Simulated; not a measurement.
# MgTl: under pressure

The task, for MgTl: put it under pressure.

Method: DFT LDA, scalar-relativistic, plane waves, PAW.

1 further run of the same task is left out (set aside as unsound or not needed).

## Step 1: The starting structure

The structure is cubic, space group Pm-3m (No. 221). Conventional cell: a = 3.570 Å, b = 3.570 Å, c = 3.570 Å, α = 90.00°, β = 90.00°, γ = 90.00°. Around Mg (site symmetry m-3m) lie 8 Tl at 3.09 Å. Around Tl (site symmetry m-3m) lie 8 Mg at 3.09 Å.

Structure file:

```cif
data_structure
_symmetry_space_group_name_H-M 'Pm-3m'
_symmetry_Int_Tables_number 221
_cell_length_a 3.5697
_cell_length_b 3.5697
_cell_length_c 3.5697
_cell_angle_alpha 90.000
_cell_angle_beta 90.000
_cell_angle_gamma 90.000
_cell_volume 45.49
loop_
_atom_site_label
_atom_site_type_symbol
_atom_site_symmetry_multiplicity
_atom_site_Wyckoff_symbol
_atom_site_fract_x
_atom_site_fract_y
_atom_site_fract_z
_atom_site_occupancy
Mg1 Mg 1 a 0.00000 0.00000 0.00000 1
Tl1 Tl 1 b 0.50000 0.50000 0.50000 1
```

This cell was relaxed beforehand with the same method: volume 22.74 Å³/atom, gap on the mesh none (metal).

## Step 2: Relaxing at 5 GPa

What is minimised here is the enthalpy; the energy can go up as the cell is squeezed.

Contents of input.yaml:

```yaml
crystal:
  lattice:
    - [3.569695206, 0.0, 0.0]
    - [0.0, 3.569695206, 0.0]
    - [0.0, 0.0, 3.569695206]
  atoms:
    - { symbol: Mg, position: [0.0, 0.0, 0.0] }
    - { symbol: Tl, position: [0.5, 0.5, 0.5] }
basis:
  ecutwfc: 420
kpoints:
  mp_grid: { grid: [12, 12, 12] }
hamiltonian:
  xc: lda
scf:
  occupations: { method: fermi_dirac, width: 0.15 }
output:
  forces: true
  stress: true
  eigenvalues: true
relax:
  adjacent_minimum: "off"
  f_tol: 0.001
  max_steps: 60
  cell: { stress_tol: 0.02, p_target: 5.0 }
```

On the command line:

```bash
$ dft run input.yaml --threads 1 --pin off --max-ram 3072MiB --backend cpu --events-out ev --progress --plain --runs-dir out
```

Standard output:

```text
Warning: RAYON_NUM_THREADS=1 ignored (pool sized by the plan → 1); use --threads N
Engine: dft, aarch64-unknown-linux-gnu
Pseudopotentials: kind: paw
Pseudopotential: Mg, paw, valence charge 10, recommended cutoff 420 eV (normal), Mg.paw
Pseudopotential: Tl, paw, valence charge 13, recommended cutoff 420 eV (normal), Tl.paw
Functional definition: SPW92
  exchange = slater_x
  correlation = pw_c
Crystal: 2 atoms, lattice volume = 45.488 Å³
Basis set: ecut = 420 eV, 895 PW (Γ)
Bands: 16, of which v1, the nominal top of the filled ones, is band 12 counted from 1 (11 counted from 0)
Symmetry: 48 space group operations
Space group: Pm-3m (ITA 221), of the structure as read, at distance tolerance 3.6e-5 Å
k-points: 84 of 1728
Non-local potential: Mg, projectors of the file, l = 0: 3, l = 1: 2, l = 2: 1
Non-local potential: Tl, projectors of the file, l = 0: 2, l = 1: 2, l = 2: 2, l = 3: 1
PAW form: soft (Blöchl's): semilocal exchange-correlation on the pseudo side does not see the compensation charge
PAW frozen core: Mg, regenerated for the run's functional, and the local potential with it (the file was generated under x = pbe(κ = 0.804, μ = 0.2195149727645171), c = pbe(β = 0.06672455060314922))
PAW frozen core: Tl, regenerated for the run's functional, and the local potential with it (the file was generated under x = pbe(κ = 0.804, μ = 0.2195149727645171), c = pbe(β = 0.06672455060314922))
PAW one-centre angular grid: Mg, 110 points (default); XC on 64 Gauss nodes
PAW one-centre angular grid: Tl, 590 points (default); XC on 64 Gauss nodes
Initial density: superposition of atomic densities (neutral atoms: chi_scale 0, normalization atom), corrected by the library's trained network
Initial wavefunctions: pseudopotential atomic-orbital guess
Functional: x = slater, c = lda
SCF iter   1: F=—  HF=-13048.452044 eV  |F-HF|=—  |Δ(HF+E_count)|=         —  Δρ=6.37e-3  dr2=1.35e-2  ethr=1.77e-3  ⟨swp⟩=5.2  Hψ=6596  notcnv=0
preconditioner: auto → none  [metal: Δε(μ)=0.082 eV  Ē_g=13.882 eV  σ=0.150 eV  W_gap=0.13  n_scr=6 (ndim 8)  ℏωp=21.3 eV  f_vac=0.000  D(μ)=0.73/eV (n_scr^D=0)  sad-step TF]
SCF iter   2: F=—  HF=-13048.444085 eV  |F-HF|=—  |Δ(HF+E_count)|=   7.96e-3  Δρ=2.85e-3  dr2=3.98e-3  ethr=5.89e-5  ⟨swp⟩=2.1  Hψ=2421  notcnv=0
SCF iter   3: F=—  HF=-13048.442262 eV  |F-HF|=—  |Δ(HF+E_count)|=   1.82e-3  Δρ=3.71e-4  dr2=5.31e-5  ethr=1.73e-5  ⟨swp⟩=2.0  Hψ=2207  notcnv=0
SCF iter   4: F=—  HF=-13048.442246 eV  |F-HF|=—  |Δ(HF+E_count)|=   1.58e-5  Δρ=9.95e-5  dr2=3.22e-6  ethr=2.31e-7  ⟨swp⟩=2.0  Hψ=2318  notcnv=0
SCF iter   5: F=—  HF=-13048.442246 eV  |F-HF|=—  |Δ(HF+E_count)|=   6.05e-7  Δρ=2.62e-5  dr2=3.17e-7  ethr=1.40e-8  ⟨swp⟩=2.0  Hψ=1985  notcnv=0
SCF iter   6: F=-13048.442246 eV  HF=-13048.442246 eV  |F-HF|=3.46e-8  |Δ(HF+E_count)|=   1.14e-7  Δρ=7.14e-6  dr2=4.41e-8  ethr=4.35e-10  ⟨swp⟩=6.1  Hψ=5920  notcnv=0
SCF 1 converged in 6 iterations: F = -13048.442246 eV  dr2 = 4.41e-8
relax step   1: F+E_penalty+E_count = -13048.44224574 eV  Δ(F+E_penalty+E_count) = +0.000e0 eV  max|allowed force component| = 1.904e-28 eV/Å  Δτ_max = 0.0000 Å  P = +0.001 GPa  Ω = 45.488 Å³  (6 SCF iters, dr2 threshold 1.00e-7 eV, accepted)
Crystal: 2 atoms, lattice volume = 40.589 Å³
Basis set: ecut = 420 eV, 751 PW (Γ)
Initial density: handed on by an earlier stage of this run
Initial wavefunctions: those handed on with the density
iter 1 solved again at ethr=6.82e-5 eV; its pass at ethr=3.10e-3 eV (dr2=1.57e-2 eV) is discarded
SCF iter   1: F=—  HF=-13048.359342 eV  |F-HF|=—  |Δ(HF+E_count)|=         —  Δρ=5.24e-3  dr2=1.59e-2  ethr=6.82e-5  ⟨swp⟩=1.0  Hψ=8305  notcnv=0
preconditioner: auto → none  [metal: Δε(μ)=0.005 eV  Ē_g=14.341 eV  σ=0.150 eV  W_gap=0.01  n_scr=6 (ndim 8)  ℏωp=22.6 eV  f_vac=0.000  D(μ)=0.70/eV (n_scr^D=0)]
SCF iter   2: F=—  HF=-13048.353101 eV  |F-HF|=—  |Δ(HF+E_count)|=   6.24e-3  Δρ=1.96e-3  dr2=7.07e-4  ethr=6.82e-5  ⟨swp⟩=2.0  Hψ=1977  notcnv=0
SCF iter   3: F=—  HF=-13048.352888 eV  |F-HF|=—  |Δ(HF+E_count)|=   2.13e-4  Δρ=8.63e-4  dr2=1.35e-4  ethr=3.07e-6  ⟨swp⟩=2.1  Hψ=1969  notcnv=0
SCF iter   4: F=—  HF=-13048.352850 eV  |F-HF|=—  |Δ(HF+E_count)|=   3.83e-5  Δρ=1.22e-4  dr2=2.50e-6  ethr=5.87e-7  ⟨swp⟩=1.7  Hψ=1970  notcnv=0
SCF iter   5: F=-13048.352850 eV  HF=-13048.352850 eV  |F-HF|=1.46e-8  |Δ(HF+E_count)|=   5.47e-7  Δρ=1.26e-5  dr2=2.61e-8  ethr=8.70e-10  ⟨swp⟩=6.4  Hψ=6789  notcnv=0
SCF 2 converged in 5 iterations: F = -13048.352850 eV  dr2 = 2.61e-8
relax step   2: F+E_penalty+E_count = -13048.35284958 eV  Δ(F+E_penalty+E_count) = +8.940e-2 eV  max|allowed force component| = 3.698e-30 eV/Å  Δτ_max = 0.0000 Å  P = +6.601 GPa  Ω = 40.589 Å³  energy of the carried Pulay correction = +8.892e-4 eV  (5 SCF iters, dr2 threshold 2.00e-7 eV, accepted)
Crystal: 2 atoms, lattice volume = 41.677 Å³
Basis set: ecut = 420 eV, 799 PW (Γ)
iter 1 solved again at ethr=4.42e-6 eV; its pass at ethr=3.10e-3 eV (dr2=1.02e-3 eV) is discarded
SCF iter   1: F=—  HF=-13048.391504 eV  |F-HF|=—  |Δ(HF+E_count)|=         —  Δρ=1.29e-3  dr2=1.04e-3  ethr=4.42e-6  ⟨swp⟩=1.8  Hψ=8089  notcnv=0
preconditioner: auto → none  [metal: Δε(μ)=0.018 eV  Ē_g=14.357 eV  σ=0.150 eV  W_gap=0.03  n_scr=6 (ndim 8)  ℏωp=22.3 eV  f_vac=0.000  D(μ)=0.70/eV (n_scr^D=0)]
SCF iter   2: F=—  HF=-13048.391091 eV  |F-HF|=—  |Δ(HF+E_count)|=   4.13e-4  Δρ=4.91e-4  dr2=4.53e-5  ethr=4.42e-6  ⟨swp⟩=2.0  Hψ=1977  notcnv=0
SCF iter   3: F=—  HF=-13048.391070 eV  |F-HF|=—  |Δ(HF+E_count)|=   2.04e-5  Δρ=2.12e-4  dr2=8.75e-6  ethr=1.97e-7  ⟨swp⟩=2.0  Hψ=1766  notcnv=0
SCF iter   4: F=—  HF=-13048.391068 eV  |F-HF|=—  |Δ(HF+E_count)|=   2.66e-6  Δρ=3.36e-5  dr2=2.04e-7  ethr=3.80e-8  ⟨swp⟩=1.0  Hψ=1347  notcnv=0
SCF iter   5: F=-13048.391067 eV  HF=-13048.391067 eV  |F-HF|=1.07e-10  |Δ(HF+E_count)|=   3.87e-8  Δρ=2.96e-6  dr2=1.50e-9  ethr=8.70e-10  ⟨swp⟩=4.7  Hψ=5297  notcnv=0
SCF 3 converged in 5 iterations: F = -13048.391067 eV  dr2 = 1.50e-9
relax step   3: F+E_penalty+E_count = -13048.39106749 eV  Δ(F+E_penalty+E_count) = -3.822e-2 eV  max|allowed force component| = 5.234e-30 eV/Å  Δτ_max = 0.0000 Å  P = +4.751 GPa  Ω = 41.677 Å³  energy of the carried Pulay correction = +6.829e-4 eV  (5 SCF iters, dr2 threshold 2.00e-7 eV, accepted)
Crystal: 2 atoms, lattice volume = 41.528 Å³
iter 1 solved again at ethr=7.03e-8 eV; its pass at ethr=3.10e-3 eV (dr2=1.62e-5 eV) is discarded
SCF iter   1: F=—  HF=-13048.386552 eV  |F-HF|=—  |Δ(HF+E_count)|=         —  Δρ=1.73e-4  dr2=1.86e-5  ethr=7.03e-8  ⟨swp⟩=2.0  Hψ=7840  notcnv=0
preconditioner: auto → none  [metal: Δε(μ)=0.017 eV  Ē_g=14.338 eV  σ=0.150 eV  W_gap=0.03  n_scr=6 (ndim 8)  ℏωp=22.3 eV  f_vac=0.000  D(μ)=0.70/eV (n_scr^D=0)]
SCF iter   2: F=—  HF=-13048.386545 eV  |F-HF|=—  |Δ(HF+E_count)|=   7.32e-6  Δρ=6.53e-5  dr2=8.09e-7  ethr=7.03e-8  ⟨swp⟩=2.0  Hψ=1981  notcnv=0
SCF iter   3: F=-13048.386544 eV  HF=-13048.386544 eV  |F-HF|=5.27e-8  |Δ(HF+E_count)|=   2.65e-7  Δρ=2.83e-5  dr2=1.52e-7  ethr=6.72e-10  ⟨swp⟩=5.0  Hψ=6199  notcnv=0
SCF 4 converged in 3 iterations: F = -13048.386544 eV  dr2 = 1.52e-7
relax step   4: F+E_penalty+E_count = -13048.38654420 eV  Δ(F+E_penalty+E_count) = +4.523e-3 eV  max|allowed force component| = 6.804e-30 eV/Å  Δτ_max = 0.0000 Å  P = +4.990 GPa  Ω = 41.528 Å³  energy of the carried Pulay correction = +7.110e-4 eV  (3 SCF iters, dr2 threshold 1.55e-7 eV, accepted)
Initial wavefunctions: pseudopotential atomic-orbital guess (no wavefunctions were taken with the density)
iter 1 solved again at ethr=1.75e-7 eV; its pass at ethr=3.10e-3 eV (dr2=4.02e-5 eV) is discarded
SCF iter   1: F=—  HF=-13048.385903 eV  |F-HF|=—  |Δ(HF+E_count)|=         —  Δρ=1.20e-4  dr2=1.23e-6  ethr=1.75e-7  ⟨swp⟩=3.0  Hψ=10253  notcnv=0
preconditioner: auto → none  [metal: Δε(μ)=0.018 eV  Ē_g=14.343 eV  σ=0.150 eV  W_gap=0.03  n_scr=6 (ndim 8)  ℏωp=22.3 eV  f_vac=0.000  D(μ)=0.70/eV (n_scr^D=0)]
SCF iter   2: F=—  HF=-13048.385904 eV  |F-HF|=—  |Δ(HF+E_count)|=   8.99e-7  Δρ=5.58e-5  dr2=2.54e-7  ethr=5.37e-9  ⟨swp⟩=2.0  Hψ=1768  notcnv=0
SCF iter   3: F=—  HF=-13048.385904 eV  |F-HF|=—  |Δ(HF+E_count)|=   2.42e-8  Δρ=1.16e-5  dr2=2.17e-8  ethr=1.10e-9  ⟨swp⟩=2.1  Hψ=1564  notcnv=0
SCF iter   4: F=—  HF=-13048.385904 eV  |F-HF|=—  |Δ(HF+E_count)|=   6.38e-9  Δρ=1.62e-6  dr2=2.79e-10  ethr=9.43e-11  ⟨swp⟩=2.0  Hψ=1971  notcnv=0
SCF iter   5: F=—  HF=-13048.385904 eV  |F-HF|=—  |Δ(HF+E_count)|=  9.09e-11  Δρ=2.49e-7  dr2=4.99e-12  ethr=1.21e-12  ⟨swp⟩=2.1  Hψ=2338  notcnv=0
SCF iter   6: F=-13048.385904 eV  HF=-13048.385904 eV  |F-HF|=5.46e-12  |Δ(HF+E_count)|=  7.28e-12  Δρ=3.23e-8  dr2=1.06e-13  ethr=1.00e-12  ⟨swp⟩=4.9  Hψ=4738  notcnv=0
SCF 5 converged in 6 iterations: F = -13048.385904 eV  dr2 = 1.06e-13
relax step   5: F+E_penalty+E_count = -13048.38590414 eV  Δ(F+E_penalty+E_count) = +6.401e-4 eV  max|allowed force component| = 5.259e-30 eV/Å  Δτ_max = 0.0000 Å  P = +4.983 GPa  Ω = 41.528 Å³  stress off target by 1.68e-2 GPa  SCF on the basis re-selected at this cell (its energy is not comparable with the rows above)  (6 SCF iters)
basis re-selected at this cell: Δ(F+E_penalty+E_count) = +6.401e-4 eV, ΔP = -0.007 GPa vs the last step (what re-selecting the basis moved, of the pressure what is left beyond the Pulay correction that the steps carried, after the strain that the cell walked since its last selection, with what the two solves' SCF thresholds leave and, on support functions, any second-order correction that the steps lacked; it is no measure of the basis error at this ecutwfc). This SCF's stress stands 1.68e-2 GPa from its target on what of the cell is left free (relax.cell.stress_tol is 2.00e-2 GPa) and its largest allowed force component is 5.26e-30 eV/Å (relax.f_tol is 1.00e-3 eV/Å): within both
SCF converged after 6 iterations
Free energy (F): -13048.385904 eV
Harris-Foulkes:  -13048.385904 eV  (|F-HF|=5.46e-12)
Internal energy: -13048.333880 eV  (E = F + TS)
E sigma→0 (E₀):  -13048.359892 eV
Entropy (-TS):   -0.052024 eV (-26.012 meV/atom)
Fermi energy:    11.035747 eV
--- Per-component energies (eV) ---
  E_band       = -298.539678
  E_kinetic    = 412.864244
  E_local      = -2276.467504  (includes V_loc(G=0)·N_el)
  E_nonlocal   = 417.285264
  E_hartree    = 817.694741
  E_xc         = -259.459764
  E_vxc        = -182.879351  (∫ρ·V_xc dr)
  E_paw        = -10139.920519  (= ΣΔE_a)
  E_vpaw       = -304.731841  (= ΣTr[D̂ρ^β])
  E_aug_tail   = 0.000028  (compensation charges beyond the density's cutoff)
  E_ewald      = -2020.339290
  E_core_change = 0.008919  (= ΣΔE_core)
  E_smearing   = -0.052024  (= −TS)
  E_closure    = -0.000000  (closes the sum)
  Σ components = -13048.385904   (vs F -13048.385904, Δ=0.00e0)
--- Forces (eV/Å), atoms counted from 1 ---
  atom   1  Mg     0.00000000     0.00000000    -0.00000000
  atom   2  Tl    -0.00000000     0.00000000     0.00000000
  max |Σ_I F_I| component: 1.05e-29 eV/Å
--- Stress (GPa, compression-positive) ---
        4.983185      -0.000000      -0.000000
       -0.000000       4.983185       0.000000
       -0.000000       0.000000       4.983185
  P = ⅓ Tr σ = 4.9832 GPa (49.832 kbar)
--- Band table (eV; the first three rows and the last of 84) ---
  k-point 0: bands = ["-64.8830", "-32.3084", "-32.3084", "-32.3084", "-1.1467", "-1.1467", "-0.6170", "-0.6170", "-0.6170", "0.3880", "13.5477", "13.5477", "13.5477", "15.5952", "16.6075", "16.6075"]
  k-point 1: bands = ["-64.8830", "-32.3089", "-32.3084", "-32.3084", "-1.1430", "-1.1192", "-0.6303", "-0.6303", "-0.6156", "0.4804", "12.4117", "13.6528", "13.6528", "15.9550", "16.6324", "17.5725"]
  k-point 2: bands = ["-64.8829", "-32.3102", "-32.3083", "-32.3083", "-1.1330", "-1.0490", "-0.6663", "-0.6663", "-0.6116", "0.7633", "10.6567", "13.9601", "13.9601", "16.2309", "16.7047", "19.6164"]
  k-point 83: bands = ["-64.8821", "-32.3141", "-32.3141", "-32.3141", "-1.0778", "-1.0778", "-1.0778", "-0.3311", "-0.3311", "7.6171", "10.4237", "10.4237", "10.4237", "13.3286", "13.3286", "13.3286"]
--- Relaxed structure (4 steps of the walk, 4 accepted, 1 SCFs on fresh bases) ---
  F+E_penalty+E_count = -13048.38590414 eV   max|allowed force component| = 5.259e-30 eV/Å   (the final SCF, on the basis selected at the relaxed cell)
  cell:  # Å, volume = 41.5277 Å³
    - [3.462947871491538, -4.81482486096809e-34, 3.8518598887744713e-34]
    - [-2.246918268451775e-34, 3.462947871491538, 0.0]
    - [1.1555579666323415e-33, 0.0, 3.462947871491538]
  atoms:
    - { symbol: Mg, position: [-5.7549038656330824e-34, -7.193629832065696e-35, 7.193629832037789e-35] }
    - { symbol: Tl, position: [0.5, 0.5, 0.5] }
```

It took 15 s on 1 thread of Arm Neoverse V1, shared host; peak memory 0.34 GiB.

The steps of the relaxation:

```csv
step,energy from step 1 (eV/cell),largest force component (eV/Å),pressure (GPa),volume (Å³)
1,0.0000,0.0000,0.00,45.49
2,0.0894,0.0000,6.60,40.59
3,0.0512,0.0000,4.75,41.68
4,0.0557,0.0000,4.99,41.53
5,0.0563,0.0000,4.98,41.53
```

Step 1 is the start. Step 5 repeats the geometry before it on a plane-wave basis chosen anew for that cell, so its energy need not be comparable with the rows above.

«Before» is this run's own start.

|  | before | after | change |
| --- | --- | --- | --- |
| a (Å) | 3.570 | 3.463 | -3.0 % |
| b (Å) | 3.570 | 3.463 | -3.0 % |
| c (Å) | 3.570 | 3.463 | -3.0 % |
| volume (Å³/atom) | 22.74 | 20.76 | -8.7 % |
| shortest distance (Å) | 3.091 | 2.999 | -3.0 % |
| space group (0.01 Å) | Pm-3m | Pm-3m | same |

Forces and stress were held to the start's 48 operations: a distortion of lower symmetry was not tested.

## Step 3: Phonons at Γ at 5 GPa

Contents of input.yaml:

```yaml
crystal:
  lattice:
    - [3.4629478715, 0.0, 0.0]
    - [0.0, 3.4629478715, 0.0]
    - [0.0, 0.0, 3.4629478715]
  atoms:
    - { symbol: Mg, position: [0.0, 0.0, 0.0] }
    - { symbol: Tl, position: [0.5, 0.5, 0.5] }
basis:
  ecutwfc: 420
kpoints:
  mp_grid: { grid: [12, 12, 12] }
hamiltonian:
  xc: lda
scf:
  occupations: { method: fermi_dirac, width: 0.15 }
output:
  eigenvalues: true
phonons:
  method: dfpt
  eigenvectors: true
```

On the command line:

```bash
$ dft run input.yaml --threads 1 --pin off --max-ram 3072MiB --backend cpu --events-out ev --progress --plain --runs-dir out
```

Standard output, cut to the lines that bear on the results:

```text
Warning: RAYON_NUM_THREADS=1 ignored (pool sized by the plan → 1); use --threads N
[...]
[... 4 set-up lines as earlier in the session ...]
[...]
Crystal: 2 atoms, lattice volume = 41.528 Å³
[...]
  k mesh reduced under 8 symmetry operations, with k and −k counted as one. Each operation leaves every solved perturbation unchanged. A smaller set is not used because it would not reduce the number of displacements times k-points to solve
  ASR residual: 1.562e-5 → 0.000e0 eV/Å²; symmetrization residual: 9.028e-6 eV/Å²
  ASR residual per site (eV/Å²): 1.56e-5 8.81e-6
  Γ frequencies (cm⁻¹): 0.00 0.00 0.00 180.66 180.66 180.66
  non-analytic LO–TO correction: not included (Born effective charges unavailable; polar crystals: no LO–TO splitting at Γ)
```

Run time: 29 s. Hardware: 1 thread of Arm Neoverse V1, shared host; peak memory 0.6 GiB.

The optical modes at Γ, the three translations left out (i: imaginary):

```
cm⁻¹   THz  modes
 181  5.42      3
```

## Step 4: Elastic constants at 5 GPa

Edit input.yaml of step 3 so:

```diff
@@ -17,5 +17,7 @@
 output:
+  forces: true
+  stress: true
   eigenvalues: true
-phonons:
-  method: dfpt
-  eigenvectors: true
+elastic:
+  mode: relaxed_ion
+  amplitude: 0.005
```

On the command line:

```bash
$ dft run input.yaml --threads 1 --pin off --max-ram 3072MiB --backend cpu --events-out ev --progress --plain --runs-dir out
```

Standard output, cut to the lines that bear on the results:

```text
Warning: RAYON_NUM_THREADS=1 ignored (pool sized by the plan → 1); use --threads N
band count auto-derived: 17 (N_el = 23.0; filled up to band 12; 16 by the electrons, moments and atoms)
[...]
[... 4 set-up lines as earlier in the session ...]
[...]
         δ    σ_23 (GPa)             F (eV)   n_scf  n_hpsi   n_pw
    -1.000e-2      -0.1400      -13048.3856929       7   86234    840   relax 0 steps, max|allowed force component| 3.25e-30 eV/Å
    -5.000e-3      -0.0697      -13048.3858514       3   68401    840   relax 0 steps, max|allowed force component| 1.22e-29 eV/Å
     5.000e-3       0.0697      -13048.3858514       3   66883    840   relax 0 steps, max|allowed force component| 3.11e-30 eV/Å
     1.000e-2       0.1400      -13048.3856929       6   76796    840   relax 0 steps, max|allowed force component| 1.24e-29 eV/Å
```

It took 62 s on 1 thread of Arm Neoverse V1, shared host; peak memory 0.46 GiB.

The cell stands under 5.0 GPa, so these are stress–strain coefficients at that pressure.

(Continued in part 2 of 3.)
